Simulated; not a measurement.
# Ag3Au: bonding charge in real space, part 2 of 2

Aim: see in Ag3Au how the density differs from that of free atoms, which states sit where, how compression changes the bonding charge and where a hole goes. The geometry is as listed and is not relaxed.

DFT PBEsol, scalar-relativistic, plane waves, PAW.

## 5. The cell at 85 % of its volume

Fractional coordinates and the k mesh are kept.

Contents of input.yaml:

```yaml
crystal:
  lattice:
    - [3.8943080085, 0.0, 0.0]
    - [0.0, 3.8943080085, 0.0]
    - [0.0, 0.0, 3.8943080085]
  atoms:
    - { symbol: Ag, position: [0.5, 0.0, 0.5] }
    - { symbol: Ag, position: [0.0, 0.5, 0.5] }
    - { symbol: Ag, position: [0.5, 0.5, 0.0] }
    - { symbol: Au, position: [0.0, 0.0, 0.0] }
basis:
  ecutwfc: 420
  fft_grid_basis: typed
kpoints:
  mp_grid: { grid: [8, 8, 8] }
hamiltonian:
  xc: pbesol
  pseudopotentials: { kind: paw }
scf:
  occupations: { method: gaussian, width: 0.05 }
output:
  forces: true
  stress: true
  eigenvalues: true
  bader: true
  write_density: true
  volumetric_format: npy
  elf: true
```

Run with:

```console
> dft run input.yaml --threads 1 --pin off --max-ram 2560MiB --backend cpu --events-out ev --progress --plain --runs-dir out
```

What it wrote:

```text
Warning: RAYON_NUM_THREADS=1 ignored (pool sized by the plan → 1); use --threads N
Engine: dft, aarch64-unknown-linux-gnu
Pseudopotentials: kind: paw
Pseudopotential: Ag, paw, valence charge 19, recommended cutoff 420 eV (normal), Ag.paw
Pseudopotential: Au, paw, valence charge 19, recommended cutoff 420 eV (normal), Au.paw
Functional definition: PBEsol
  exchange = pbesol_x
  correlation = pbesol_c
Crystal: 4 atoms, lattice volume = 59.060 Å³
Basis set: ecut = 420 eV, 1189 PW (Γ), exchange–correlation on 54×54×54 points (8 copies of the dense FFT grid, shifted against one another)
Bands: 46, of which v1, the nominal top of the filled ones, is band 38 counted from 1 (37 counted from 0)
Symmetry: 48 space group operations
Space group: Pm-3m (ITA 221), of the structure as read, at distance tolerance 3.9e-5 Å
k-points: 35 of 512
Non-local potential: Ag, projectors of the file, l = 0: 3, l = 1: 2, l = 2: 2, l = 3: 1
Non-local potential: Au, projectors of the file, l = 0: 3, l = 1: 2, l = 2: 2, l = 3: 1
PAW form: soft (Blöchl's): semilocal exchange-correlation on the pseudo side does not see the compensation charge
PAW frozen core: Ag, regenerated for the run's functional, and the local potential with it (the file was generated under x = pbe(κ = 0.804, μ = 0.2195149727645171), c = pbe(β = 0.06672455060314922))
PAW frozen core: Au, regenerated for the run's functional, and the local potential with it (the file was generated under x = pbe(κ = 0.804, μ = 0.2195149727645171), c = pbe(β = 0.06672455060314922))
PAW one-centre angular grid: Ag, 590 points (default); XC on 64 Gauss nodes
PAW one-centre angular grid: Au, 590 points (default); XC on 64 Gauss nodes
Initial density: superposition of atomic densities (neutral atoms: chi_scale 0, normalization atom), corrected by the library's trained network
Initial wavefunctions: pseudopotential atomic-orbital guess
Functional: x = pbesol(κ = 0.804, μ = 0.12345679012345678), c = pbesol(β = 0.046)
SCF iter   1: F=—  HF=-35573.531252 eV  |F-HF|=—  |Δ(HF+E_count)|=         —  Δρ=9.16e-3  dr2=4.39e-2  ethr=1.77e-3  ⟨swp⟩=5.7  Hψ=5310  notcnv=0  defer=19
preconditioner: auto → Resta (q_TF=auto, 2.845 Å⁻¹)  ε∞=7.8  [insulator: Δε(μ)=0.106 eV  Ē_g=12.256 eV  σ=0.050 eV  W_gap=0.66  n_scr=26 (ndim 8)  ℏωp=32.1 eV  f_vac=0.000  D(μ)=1.02/eV (n_scr^D=6)  ε∞_Penn≈7.8]
SCF iter   2: F=—  HF=-35573.519662 eV  |F-HF|=—  |Δ(HF+E_count)|=   1.16e-2  Δρ=2.25e-3  dr2=2.08e-3  ethr=5.78e-5  ⟨swp⟩=2.0  Hψ=2715  notcnv=0  defer=91
SCF iter   3: F=—  HF=-35573.519144 eV  |F-HF|=—  |Δ(HF+E_count)|=   5.17e-4  Δρ=9.32e-4  dr2=2.18e-4  ethr=2.74e-6  ⟨swp⟩=2.0  Hψ=1989  notcnv=0  defer=91
SCF iter   4: F=—  HF=-35573.519105 eV  |F-HF|=—  |Δ(HF+E_count)|=   3.95e-5  Δρ=1.88e-4  dr2=1.16e-5  ethr=2.87e-7  ⟨swp⟩=2.8  Hψ=2914  notcnv=0  defer=91
SCF iter   5: F=—  HF=-35573.519090 eV  |F-HF|=—  |Δ(HF+E_count)|=   1.46e-5  Δρ=3.94e-5  dr2=7.99e-7  ethr=1.52e-8  ⟨swp⟩=2.5  Hψ=2724  notcnv=0  defer=91
SCF iter   6: F=-35573.519090 eV  HF=-35573.519090 eV  |F-HF|=2.91e-8  |Δ(HF+E_count)|=   1.17e-7  Δρ=8.82e-6  dr2=5.44e-8  ethr=1.32e-10  ⟨swp⟩=8.5  Hψ=6411  notcnv=0
SCF 1 converged in 6 iterations: F = -35573.519090 eV  dr2 = 5.44e-8
SCF converged after 6 iterations
Free energy (F): -35573.519090 eV
Harris-Foulkes:  -35573.519090 eV  (|F-HF|=2.91e-8)
Internal energy: -35573.517837 eV  (E = F + TS)
E sigma→0 (E₀):  -35573.518463 eV
Entropy (-TS):   -0.001253 eV (-0.313 meV/atom)
Fermi energy:    21.731845 eV
--- Per-component energies (eV) ---
  E_band       = -676.156325
  E_kinetic    = 2198.065155
  E_local      = -7391.484461  (includes V_loc(G=0)·N_el)
  E_nonlocal   = 323.322247
  E_hartree    = 3387.766528
  E_xc         = -783.886194
  E_vxc        = -986.123807  (∫ρ·V_xc dr)
  E_paw        = -21068.480697  (= ΣΔE_a)
  E_vpaw       = -1595.487105  (= ΣTr[D̂ρ^β])
  E_aug_tail   = 0.002145  (compensation charges beyond the density's cutoff)
  E_ewald      = -12240.100256
  E_core_change = 1.277696  (= ΣΔE_core)
  E_smearing   = -0.001253  (= −TS)
  E_closure    = -0.000000  (closes the sum)
  Σ components = -35573.519090   (vs F -35573.519090, Δ=0.00e0)
--- Forces (eV/Å), atoms counted from 1 ---
  atom   1  Ag     0.00000000    -0.00000000     0.00000000
  atom   2  Ag     0.00000000    -0.00000000     0.00000000
  atom   3  Ag     0.00000000     0.00000000    -0.00000000
  atom   4  Au     0.00000000     0.00000000    -0.00000000
  max |Σ_I F_I| component: 1.20e-28 eV/Å
--- Stress (GPa, compression-positive) ---
       23.555890       0.000000       0.000000
       -0.000000      23.555890       0.000000
        0.000000      -0.000000      23.555890
  P = ⅓ Tr σ = 23.5559 GPa (235.559 kbar)
--- Band table (eV; the first three rows and the last of 35) ---
  k-point 0: bands = ["-84.2182", "-70.5651", "-70.5302", "-70.5302", "-35.6373", "-35.6373", "-35.6373", "-34.1584", "-34.1584", "-34.1584", "-34.0392", "-34.0392", "-34.0392", "-33.9665", "-33.9665", "-33.9665", "12.0060", "13.9553", "13.9553", "14.0652", "14.2313", "14.2313", "14.2313", "16.3249", "16.3249", "16.3249", "17.7733", "17.7733", "18.6841", "18.9810", "18.9810", "18.9810", "19.0960", "19.0960", "19.5872", "19.5872", "19.5872", "22.8923", "22.8923", "22.8923", "28.3139", "30.1694", "30.1694", "32.6818", "32.6818", "32.6818"]
  k-point 1: bands = ["-84.2182", "-70.5640", "-70.5314", "-70.5302", "-35.6368", "-35.6368", "-35.6366", "-34.1548", "-34.1548", "-34.1521", "-34.0403", "-34.0403", "-34.0395", "-33.9748", "-33.9698", "-33.9698", "12.1948", "14.0556", "14.0686", "14.1702", "14.2996", "14.3367", "14.3367", "16.2316", "16.4055", "16.4055", "17.6791", "17.8086", "18.5858", "18.6363", "18.6363", "18.9600", "18.9812", "19.0158", "19.2510", "19.2510", "19.5860", "21.9028", "23.5483", "23.5483", "28.6233", "30.0741", "31.0686", "32.3959", "32.4057", "32.4057"]
  k-point 2: bands = ["-84.2181", "-70.5607", "-70.5347", "-70.5302", "-35.6353", "-35.6353", "-35.6347", "-34.1453", "-34.1453", "-34.1336", "-34.0433", "-34.0433", "-34.0402", "-33.9979", "-33.9781", "-33.9781", "12.7329", "14.3001", "14.3759", "14.4765", "14.4978", "14.6512", "14.6512", "15.9737", "16.6422", "16.6422", "17.4348", "17.7436", "17.7436", "17.9046", "18.2830", "18.5889", "18.7237", "18.7237", "18.8401", "18.9818", "19.5832", "20.0563", "24.9455", "24.9455", "28.7442", "29.8292", "31.4006", "31.4006", "31.4820", "31.9930"]
  k-point 34: bands = ["-84.2181", "-70.5418", "-70.5418", "-70.5418", "-35.6426", "-35.6426", "-35.6426", "-34.2325", "-34.1249", "-34.1249", "-34.1249", "-33.9854", "-33.9854", "-33.9719", "-33.9719", "-33.9719", "13.7232", "14.0854", "14.0854", "14.0854", "16.2800", "16.2800", "16.2800", "16.2828", "16.2828", "16.2828", "16.2964", "16.2964", "18.7135", "18.7135", "18.7135", "19.1153", "19.1153", "19.1153", "19.1586", "19.1586", "20.5889", "20.5889", "20.5889", "20.6941", "24.4788", "26.6291", "26.6291", "26.6291", "36.5634", "36.5634"]
--- Bader charges: 4 sites ---
  site symbol  charge [e]  shift [e]
     0     Ag      0.0962     0.0003
     1     Ag      0.0962     0.0003
     2     Ag      0.0962     0.0003
     3     Au     -0.2886     0.0009
  estimated error of the sums over rays = 4.1e-4 e
```

Wall time 31 s (1 thread of Arm Neoverse N1, shared host); peak memory 0.36 GiB.

Deformation density at this volume.

Deformation density in a lattice plane of the grid's cell (edges 3.89 and 3.89 Å, at 0.000 of the third edge), which holds Ag and Au.

Values in 10⁻³ e/Å³, 12 rows by 12 columns:
```
  5.05 -78.32 -90.24 -10.39  23.87  24.84  21.52  24.84  23.87 -10.39 -90.24 -78.32
-65.98 -90.24 -37.23  21.78  33.42  21.61  14.07  21.61  33.42  21.78 -37.23 -90.24
-23.30 -10.39  21.78  38.34  22.31  -8.51 -21.05  -8.51  22.31  38.34  21.78 -10.39
 17.42  23.87  33.42  22.31 -29.79 -80.59 -61.32 -80.59 -29.79  22.31  33.42  23.87
 22.90  24.84  21.61  -8.51 -80.59 -95 -40.93 -95 -80.59  -8.51  21.61  24.84
 21.04  21.52  14.07 -21.05 -61.32 -40.93 -90.27 -40.93 -61.32 -21.05  14.07  21.52
 22.90  24.84  21.61  -8.51 -80.59 -95 -40.93 -95 -80.59  -8.51  21.61  24.84
 17.42  23.87  33.42  22.31 -29.79 -80.59 -61.32 -80.59 -29.79  22.31  33.42  23.87
-23.30 -10.39  21.78  38.34  22.31  -8.51 -21.05  -8.51  22.31  38.34  21.78 -10.39
-65.98 -90.24 -37.23  21.78  33.42  21.61  14.07  21.61  33.42  21.78 -37.23 -90.24
  5.05 -78.32 -90.24 -10.39  23.87  24.84  21.52  24.84  23.87 -10.39 -90.24 -78.32
 17.35   5.05 -65.98 -23.30  17.42  22.90  21.04  22.90  17.42 -23.30 -65.98   5.05
```
Columns run along the first of these edges and rows up along the second, over one cell in 12 and 12 even steps from the bottom left corner. Atoms in the plane (fractional): Ag at (0.50, 0.50), Au at (0.00, 0.00).

> Where does charge go when the atoms form this crystal?

Ag–Ag (2.75 Å): Δρ is +0.03 e/Å³ at the midpoint. Ag–Au (2.75 Å): Δρ is +0.04 e/Å³ at the midpoint. In all about 0.25 e an atom is rearranged against the free atoms. Bader charges: Ag +0.10 and Au −0.29 e.

## 6. Removing 0.5 electron a cell

A uniform background keeps the cell neutral, and the atoms stay fixed.

Contents of input.yaml:

```yaml
crystal:
  lattice:
    - [4.1110932, 0.0, 0.0]
    - [0.0, 4.1110932, 0.0]
    - [0.0, 0.0, 4.1110932]
  atoms:
    - { symbol: Ag, position: [0.5, 0.0, 0.5] }
    - { symbol: Ag, position: [0.0, 0.5, 0.5] }
    - { symbol: Ag, position: [0.5, 0.5, 0.0] }
    - { symbol: Au, position: [0.0, 0.0, 0.0] }
total_charge: 0.5
basis:
  ecutwfc: 420
  fft_grid_basis: typed
kpoints:
  mp_grid: { grid: [8, 8, 8] }
hamiltonian:
  xc: pbesol
  pseudopotentials: { kind: paw }
scf:
  occupations: { method: gaussian, width: 0.05 }
output:
  forces: true
  stress: true
  eigenvalues: true
  bader: true
  write_density: true
  volumetric_format: npy
```

Run with:

```console
> dft run input.yaml --threads 1 --pin off --max-ram 2560MiB --backend cpu --events-out ev --progress --plain --runs-dir out
```

What it wrote:

```text
Warning: RAYON_NUM_THREADS=1 ignored (pool sized by the plan → 1); use --threads N
[... 7 set-up lines as earlier in the session ...]
Crystal: 4 atoms, lattice volume = 69.482 Å³
Basis set: ecut = 420 eV, 1357 PW (Γ), exchange–correlation on 60×60×60 points (8 copies of the dense FFT grid, shifted against one another)
Bands: 46, of which v1, the nominal top of the filled ones, is band 38 counted from 1 (37 counted from 0)
[... 2 set-up lines as earlier in the session ...]
k-points: 35 of 512
[... 7 set-up lines as earlier in the session ...]
Initial density: superposition of atomic densities (neutral atoms scaled as one to the charged cell's electrons: chi_scale 0, normalization atom), corrected by the library's trained network
[... 2 set-up lines as earlier in the session ...]
SCF iter   1: F=—  HF=-35582.848838 eV  |F-HF|=—  |Δ(HF+E_count)|=         —  Δρ=3.55e-2  dr2=7.74e-1  ethr=1.77e-3  ⟨swp⟩=5.9  Hψ=5322  notcnv=0  defer=12
preconditioner: auto → Kerker (q_TF=auto, 2.766 Å⁻¹)  [metal: Δε(μ)=0.029 eV  Ē_g=10.966 eV  σ=0.050 eV  W_gap=0.30  n_scr=26 (ndim 8)  ℏωp=29.4 eV  f_vac=0.000  D(μ)=2.55/eV (n_scr^D=18)]
SCF iter   2: F=—  HF=-35582.622048 eV  |F-HF|=—  |Δ(HF+E_count)|=   2.27e-1  Δρ=6.99e-3  dr2=3.82e-2  ethr=1.02e-3  ⟨swp⟩=2.3  Hψ=2773  notcnv=0  defer=97
SCF iter   3: F=—  HF=-35582.622659 eV  |F-HF|=—  |Δ(HF+E_count)|=   6.11e-4  Δρ=2.09e-3  dr2=1.99e-3  ethr=5.06e-5  ⟨swp⟩=2.0  Hψ=3005  notcnv=0  defer=97
SCF iter   4: F=—  HF=-35582.626977 eV  |F-HF|=—  |Δ(HF+E_count)|=   4.32e-3  Δρ=9.06e-4  dr2=3.68e-4  ethr=2.63e-6  ⟨swp⟩=2.0  Hψ=2662  notcnv=0  defer=97
SCF iter   5: F=—  HF=-35582.626991 eV  |F-HF|=—  |Δ(HF+E_count)|=   1.44e-5  Δρ=2.37e-4  dr2=3.67e-5  ethr=4.88e-7  ⟨swp⟩=2.3  Hψ=2453  notcnv=0  defer=97
SCF iter   6: F=—  HF=-35582.627022 eV  |F-HF|=—  |Δ(HF+E_count)|=   3.02e-5  Δρ=7.69e-5  dr2=5.20e-6  ethr=4.87e-8  ⟨swp⟩=1.0  Hψ=1513  notcnv=0  defer=97
SCF iter   7: F=—  HF=-35582.627021 eV  |F-HF|=—  |Δ(HF+E_count)|=   6.59e-7  Δρ=1.21e-5  dr2=1.93e-7  ethr=6.88e-9  ⟨swp⟩=2.1  Hψ=2074  notcnv=0  defer=97
SCF iter   8: F=-35582.627021 eV  HF=-35582.627021 eV  |F-HF|=1.13e-8  |Δ(HF+E_count)|=   2.96e-8  Δρ=4.31e-6  dr2=1.74e-8  ethr=1.32e-10  ⟨swp⟩=8.8  Hψ=6223  notcnv=0
SCF 1 converged in 8 iterations: F = -35582.627021 eV  dr2 = 1.74e-8
SCF converged after 8 iterations
Free energy (F): -35582.627021 eV
Harris-Foulkes:  -35582.627021 eV  (|F-HF|=1.13e-8)
Internal energy: -35582.625185 eV  (E = F + TS)
E sigma→0 (E₀):  -35582.626103 eV
Entropy (-TS):   -0.001835 eV (-0.459 meV/atom)
Fermi energy:    17.136155 eV
--- Per-component energies (eV) ---
  E_band       = -959.095063
  E_kinetic    = 2174.891760
  E_local      = -8404.375144  (includes V_loc(G=0)·N_el)
  E_nonlocal   = 323.278242
  E_hartree    = 3755.135514
  E_xc         = -771.225202
  E_vxc        = -969.253496  (∫ρ·V_xc dr)
  E_paw        = -21066.952221  (= ΣΔE_a)
  E_vpaw       = -1593.918903  (= ΣTr[D̂ρ^β])
  E_aug_tail   = 0.002362  (compensation charges beyond the density's cutoff)
  E_ewald      = -11594.658192
  E_core_change = 1.277696  (= ΣΔE_core)
  E_smearing   = -0.001835  (= −TS)
  E_closure    = 0.000000  (closes the sum)
  E_deformation_potential = 11.389549  (in the stress; not in F)
  Σ components = -35582.627021   (vs F -35582.627021, Δ=0.00e0)
--- Forces (eV/Å), atoms counted from 1 ---
  atom   1  Ag     0.00000000    -0.00000000    -0.00000000
  atom   2  Ag     0.00000000    -0.00000000     0.00000000
  atom   3  Ag     0.00000000    -0.00000000    -0.00000000
  atom   4  Au    -0.00000000     0.00000000     0.00000000
  max |Σ_I F_I| component: 3.50e-28 eV/Å
--- Stress (GPa, compression-positive) ---
       -5.671283       0.000000       0.000000
        0.000000      -5.671283       0.000000
        0.000000       0.000000      -5.671283
  P = ⅓ Tr σ = -5.6713 GPa (-56.713 kbar)
--- Band table (eV; the first three rows and the last of 35) ---
  k-point 0: bands = ["-87.9552", "-74.2814", "-74.2658", "-74.2658", "-39.3470", "-39.3470", "-39.3470", "-37.8327", "-37.8327", "-37.8327", "-37.7613", "-37.7613", "-37.7613", "-37.7294", "-37.7294", "-37.7294", "9.3486", "11.1485", "11.1485", "11.1758", "11.3126", "11.3126", "11.3126", "12.8839", "12.8839", "12.8839", "13.9559", "13.9559", "14.6308", "14.8411", "14.8411", "14.8411", "14.9827", "14.9827", "15.3620", "15.3620", "15.3620", "19.0485", "19.0485", "19.0485", "22.8645", "24.6104", "24.6104", "27.9334", "27.9334", "27.9334"]
  k-point 1: bands = ["-87.9552", "-74.2809", "-74.2663", "-74.2658", "-39.3468", "-39.3468", "-39.3468", "-37.8307", "-37.8307", "-37.8291", "-37.7618", "-37.7618", "-37.7614", "-37.7335", "-37.7310", "-37.7310", "9.5124", "11.2219", "11.2383", "11.2622", "11.3657", "11.3942", "11.3942", "12.8162", "12.9456", "12.9456", "13.8890", "13.9819", "14.5620", "14.6200", "14.6200", "14.8413", "14.8878", "14.9251", "15.1275", "15.1275", "15.3610", "18.0380", "19.5217", "19.5217", "23.2013", "24.5718", "25.5346", "27.4950", "27.5512", "27.5512"]
  k-point 2: bands = ["-87.9552", "-74.2794", "-74.2678", "-74.2658", "-39.3465", "-39.3465", "-39.3464", "-37.8255", "-37.8255", "-37.8189", "-37.7635", "-37.7635", "-37.7617", "-37.7452", "-37.7351", "-37.7351", "9.9817", "11.3979", "11.4819", "11.5136", "11.5192", "11.6377", "11.6377", "12.6277", "13.1259", "13.1259", "13.7167", "14.0049", "14.0049", "14.0513", "14.3513", "14.6276", "14.7194", "14.7194", "14.7946", "14.8417", "15.3587", "16.2944", "20.6302", "20.6302", "23.3652", "24.4695", "26.4782", "26.4782", "26.5384", "26.9990"]
  k-point 34: bands = ["-87.9552", "-74.2710", "-74.2710", "-74.2710", "-39.3486", "-39.3486", "-39.3486", "-37.8760", "-37.8086", "-37.8086", "-37.8086", "-37.7468", "-37.7468", "-37.7256", "-37.7256", "-37.7256", "10.8649", "11.1903", "11.1903", "11.1903", "12.8460", "12.8460", "12.8460", "12.8566", "12.8566", "12.8566", "12.9056", "12.9056", "14.6484", "14.6484", "14.6484", "14.9886", "14.9886", "14.9886", "15.0441", "15.0441", "17.0773", "17.0773", "17.0773", "17.1547", "19.4682", "21.4706", "21.4706", "21.4706", "32.4030", "32.4030"]
--- Bader charges: 4 sites ---
  site symbol  charge [e]  shift [e]
     0     Ag      0.2185     0.0000
     1     Ag      0.2185     0.0000
     2     Ag      0.2185     0.0000
     3     Au     -0.1555     0.0000
  estimated error of the sums over rays = 3.5e-4 e
```

It took 25 s on 1 thread of Arm Neoverse N1, shared host; peak memory 0.37 GiB.

Change of density for each electron removed.

Density after less before, for each carrier, in a lattice plane of the grid's cell (edges 4.11 and 4.11 Å, at 0.000 of the third edge), which holds Ag and Au.

Values in 10⁻³ per Å³, 12 rows by 12 columns:
```
-26.37 -20.56 -16.13 -15.63 -12.97 -10.91 -10.25 -10.91 -12.97 -15.63 -16.13 -20.56
-11.34 -16.13 -16.83 -14.73 -12.91 -12.14 -12.01 -12.14 -12.91 -14.73 -16.83 -16.13
-15.43 -15.63 -14.73 -13.57 -13.49 -14.01 -14 -14.01 -13.49 -13.57 -14.73 -15.63
-13.09 -12.97 -12.91 -13.49 -15.03 -15.78 -12.13 -15.78 -15.03 -13.49 -12.91 -12.97
-10.54 -10.91 -12.14 -14.01 -15.78 -23.05 -27.99 -23.05 -15.78 -14.01 -12.14 -10.91
 -9.67 -10.25 -12.01 -14 -12.13 -27.99 -60.12 -27.99 -12.13 -14 -12.01 -10.25
-10.54 -10.91 -12.14 -14.01 -15.78 -23.05 -27.99 -23.05 -15.78 -14.01 -12.14 -10.91
-13.09 -12.97 -12.91 -13.49 -15.03 -15.78 -12.13 -15.78 -15.03 -13.49 -12.91 -12.97
-15.43 -15.63 -14.73 -13.57 -13.49 -14.01 -14 -14.01 -13.49 -13.57 -14.73 -15.63
-11.34 -16.13 -16.83 -14.73 -12.91 -12.14 -12.01 -12.14 -12.91 -14.73 -16.83 -16.13
-26.37 -20.56 -16.13 -15.63 -12.97 -10.91 -10.25 -10.91 -12.97 -15.63 -16.13 -20.56
-57.71 -26.37 -11.34 -15.43 -13.09 -10.54  -9.67 -10.54 -13.09 -15.43 -11.34 -26.37
```
Columns run along the first of these edges and rows up along the second, over one cell in 12 and 12 even steps from the bottom left corner. Atoms in the plane (fractional): Ag at (0.50, 0.50), Au at (0.00, 0.00).

> On which atoms does the carrier sit?

In space (atomic cells sized by Bader volumes, not orbital character) the change of density that the hole brings, screening included, divides as Ag about 70 % and Au about 30 %; this need not match the band edge's orbital character. Outside the cores it is densest at the edge of the Au core regions. There is almost no counter-flow of charge.

## 7. Results

This closing draws on all 2 parts.

```
                     quantity                                                   value
              gap on the mesh                                            none (metal)
                     pressure                                                -4.6 GPa
                Bader charges                                    Ag +0.10, Au -0.30 e
the states at the Fermi level             Ag 5s (50 %), Ag 4d (20 %) and Au 6s (15 %)
               at 85 % volume  23.6 GPa, gap none (metal), Bader Ag +0.10, Au -0.29 e
```

What this shows: Ag–Ag (2.91 Å): Δρ is +0.02 e/Å³ at the midpoint. Ag–Au (2.91 Å): Δρ is +0.03 e/Å³ at the midpoint. Ag–Ag goes from 2.91 to 2.75 Å with the volume, and the deformation density at its midpoint from +0.02 to +0.03 e/Å³. In space (atomic cells sized by Bader volumes, not orbital character) the change of density that the hole brings, screening included, divides as Ag about 70 % and Au about 30 %; this need not match the band edge's orbital character. Spin-orbit coupling is left out for Au.
